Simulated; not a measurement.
# Si: a test of stability by relaxation

Aim: for Si, break the symmetry and see whether a relaxation comes back.

Program: an electronic-structure code. Level of theory: DFT LDA, scalar-relativistic, plane waves, PAW. These are calculated values, not measurements.

2 further runs of the same task are left out: 2 set aside as unsound or not needed.

**1. Starting point**

The structure is monoclinic, space group C2/m (No. 12). The conventional cell has a = 13.717 Å, b = 3.817 Å, c = 6.291 Å, α = 90.00°, β = 96.73°, γ = 90.00°. Si (site symmetry m) is surrounded by 4 Si at 2.32 to 2.36 Å. Si (site symmetry m) has 4 Si at 2.36 to 2.39 Å as nearest neighbours. Around Si (site symmetry m) lie 4 Si at 2.30 to 2.32 Å. Si (site symmetry m) has 4 Si at 2.30 to 2.39 Å as nearest neighbours.

As a file:

```cif
data_structure
_symmetry_space_group_name_H-M 'C2/m'
_symmetry_Int_Tables_number 12
_cell_length_a 13.7172
_cell_length_b 3.8168
_cell_length_c 6.2907
_cell_angle_alpha 90.000
_cell_angle_beta 96.731
_cell_angle_gamma 90.000
_cell_volume 327.09
loop_
_atom_site_label
_atom_site_type_symbol
_atom_site_symmetry_multiplicity
_atom_site_Wyckoff_symbol
_atom_site_fract_x
_atom_site_fract_y
_atom_site_fract_z
_atom_site_occupancy
Si1 Si 4 i 0.05526 0.00000 0.87329 1
Si2 Si 4 i 0.05899 0.50000 0.65324 1
Si3 Si 4 i 0.21250 0.00000 0.05713 1
Si4 Si 4 i 0.22705 0.50000 0.58568 1
```

It goes back to an entry of the Materials Project, which need not be the stable form.

It is the result of an earlier relaxation at this level (volume 20.44 Å³/atom; gap on the mesh: 0.13 eV).

**2. Zero of energy**

Reference values: F = -4868.5957 eV; pressure 0.01 GPa; largest force 0.003 eV/Å; gap on the mesh 0.13 eV. It was computed beforehand with the settings of the runs below.

**3. The disturbance**

Cell sheared at random, sigma 0.06, atoms nudged by 0.01 Å. Displacements in the unstrained cell, with the mean shift removed:

```csv
atom,ux (Å),uy (Å),uz (Å)
Si1,-0.008,0.012,-0.009
Si2,-0.006,0.022,-0.013
Si3,-0.003,0.000,0.018
Si4,0.006,-0.022,-0.001
Si5,-0.003,-0.015,0.013
Si6,0.003,-0.001,-0.006
Si7,-0.003,-0.010,0.011
Si8,0.014,0.014,-0.013
```

Strain (xx, yy, zz, yz, xz, xy; engineering shear): (-0.0725, 0.1228, -0.0504, -0.0642, 0.0496, -0.1298).

**4. Single point of the disturbed structure**

File input.yaml:

```yaml
crystal:
  lattice:
    - [6.4855658619, -2.5879200022, 0.2331769469]
    - [6.2378811869, 1.6976407758, 0.1107324157]
    - [-0.5305936765, -0.1524493232, 5.9142147844]
  atoms:
    - { symbol: Si, position: [0.051482261, 0.0577665229, 0.871809164] }
    - { symbol: Si, position: [0.9384103401, 0.9499243278, 0.1246426402] }
    - { symbol: Si, position: [0.5589562175, 0.5588982279, 0.6560832939] }
    - { symbol: Si, position: [0.4470824266, 0.4357686838, 0.3466134505] }
    - { symbol: Si, position: [0.2163841013, 0.208352405, 0.059137033] }
    - { symbol: Si, position: [0.7879339244, 0.7874585068, 0.9419175207] }
    - { symbol: Si, position: [0.7294398485, 0.7244367686, 0.5875204259] }
    - { symbol: Si, position: [0.2703108806, 0.2773945573, 0.4122764718] }
basis:
  ecutwfc: 420
kpoints:
  mp_grid: { grid: [10, 10, 6] }
hamiltonian:
  xc: lda
scf:
  occupations: { method: gaussian, width: 0.03 }
output:
  forces: true
  stress: true
  eigenvalues: true
```

The run is started by

```
> dft run input.yaml --threads 2 --pin off --max-ram 5120MiB --backend cpu --events-out ev --progress --plain --runs-dir out
```

What it wrote (excerpt; [...] marks lines left out):

```text
Warning: RAYON_NUM_THREADS=2 ignored (pool sized by the plan → 2); use --threads N
[...]
Pseudopotentials: kind: paw
Pseudopotential: Si, paw, valence charge 4, recommended cutoff 420 eV (normal), Si.paw
Functional definition: SPW92
[...]
Crystal: 8 atoms, lattice volume = 160.840 Å³
Basis set: ecut = 420 eV, 3123 PW (Γ)
Bands: 24, of which v1, the nominal top of the filled ones, is band 16 counted from 1 (15 counted from 0)
Symmetry: 1 space group operations
Space group: P1 (ITA 1), of the structure as read, at distance tolerance 5.4e-5 Å
k-points: 304 of 600 (time reversal used)
[...]
SCF iter   1: F=—  HF=-4866.348690 eV  |F-HF|=—  |Δ(HF+E_count)|=         —  Δρ=3.77e-3  dr2=2.15e-2  ethr=1.77e-3  ⟨swp⟩=7.3  Hψ=44362  notcnv=0  defer=47
[...]
Fermi energy:    5.895993 eV
[...]
--- Forces (eV/Å), atoms counted from 1 ---
  atom   1  Si     1.07487983    -0.06344793    -2.43435886
  atom   2  Si    -0.70962683    -0.26946535     2.73920781
  atom   3  Si    -1.40015827    -0.18514379     0.95273773
  atom   4  Si     1.45921376     0.45696276    -1.06208401
  atom   5  Si     0.68039413    -0.43935796    -1.14823476
  atom   6  Si    -1.04213758     0.46843188     0.86561389
  atom   7  Si     1.56164983     0.07019428    -1.96210807
  atom   8  Si    -1.62421929    -0.03817761     2.04924105
[...]
--- Stress (GPa, compression-positive) ---
       14.806051       5.360404      -0.240402
        5.360404     -14.483684       3.262586
       -0.240401       3.262586       9.545989
  P = ⅓ Tr σ = 3.2895 GPa (32.895 kbar)
--- Band table (eV; the first three rows and the last of 304) ---
[... band rows left out ...]
[...]
```

Run time: 23 s. Hardware: 2 threads of Intel Xeon 6975P-C (Granite Rapids), shared host; peak memory 1.1 GiB.

**5. Changing settings: ecutwfc 550 eV, occupations.width 0.1**

input.yaml, as its differences from that of step 4:

```diff
@@ -15,3 +15,3 @@
 basis:
-  ecutwfc: 420
+  ecutwfc: "550 eV"
 kpoints:
@@ -21,6 +21,6 @@
 scf:
-  occupations: { method: gaussian, width: 0.03 }
+  occupations: { method: gaussian, width: 0.1 }
 output:
   forces: true
+  eigenvalues: true
   stress: true
-  eigenvalues: true
```

The run is started by

```
> dft run input.yaml --threads 2 --pin off --max-ram 5120MiB --backend cpu --events-out ev --progress --plain --runs-dir out
```

What it wrote (excerpt; [...] marks lines left out):

```text
Warning: RAYON_NUM_THREADS=2 ignored (pool sized by the plan → 2); use --threads N
[...]
Pseudopotentials: kind: paw
Pseudopotential: Si, paw, valence charge 4, recommended cutoff 420 eV (normal), Si.paw
Functional definition: SPW92
[...]
Crystal: 8 atoms, lattice volume = 160.840 Å³
Basis set: ecut = 550 eV, 4739 PW (Γ)
Bands: 24, of which v1, the nominal top of the filled ones, is band 16 counted from 1 (15 counted from 0)
Symmetry: 1 space group operations
[...]
  atom   5  Si     0.68597099    -0.44275363    -1.14747039
  atom   6  Si    -1.04778353     0.47148574     0.86449476
  atom   7  Si     1.55960381     0.07186962    -1.96375987
  atom   8  Si    -1.62230985    -0.03979977     2.05100695
[...]
--- Stress (GPa, compression-positive) ---
       14.773091       5.350048      -0.226146
        5.350049     -14.460968       3.249932
       -0.226146       3.249932       9.530810
  P = ⅓ Tr σ = 3.2810 GPa (32.810 kbar)
--- Band table (eV; the first three rows and the last of 304) ---
[... band rows left out ...]
[...]
```

Run time: 34 s. Hardware: 2 threads of Intel Xeon 6975P-C (Granite Rapids), shared host; peak memory 1.5 GiB.

| run | ending | energy change | pressure (GPa) | gap (eV) | force (eV/Å) | cycles | time |
| --- | --- | --- | --- | --- | --- | --- | --- |
| step 4 | converged | 0 | 3.3 | 0.00 | 2.84 | 6 | 23 s |
| variant | converged | -0.5 meV/atom (σ→0) | 3.3 | 0.00 | 2.85 | 6 | 34 s |

Changing the cutoff and smearing hardly moves the energy: -0.5 meV/atom. Cost: 34 s against 23 s.

(Continued in part 2 of 3.)
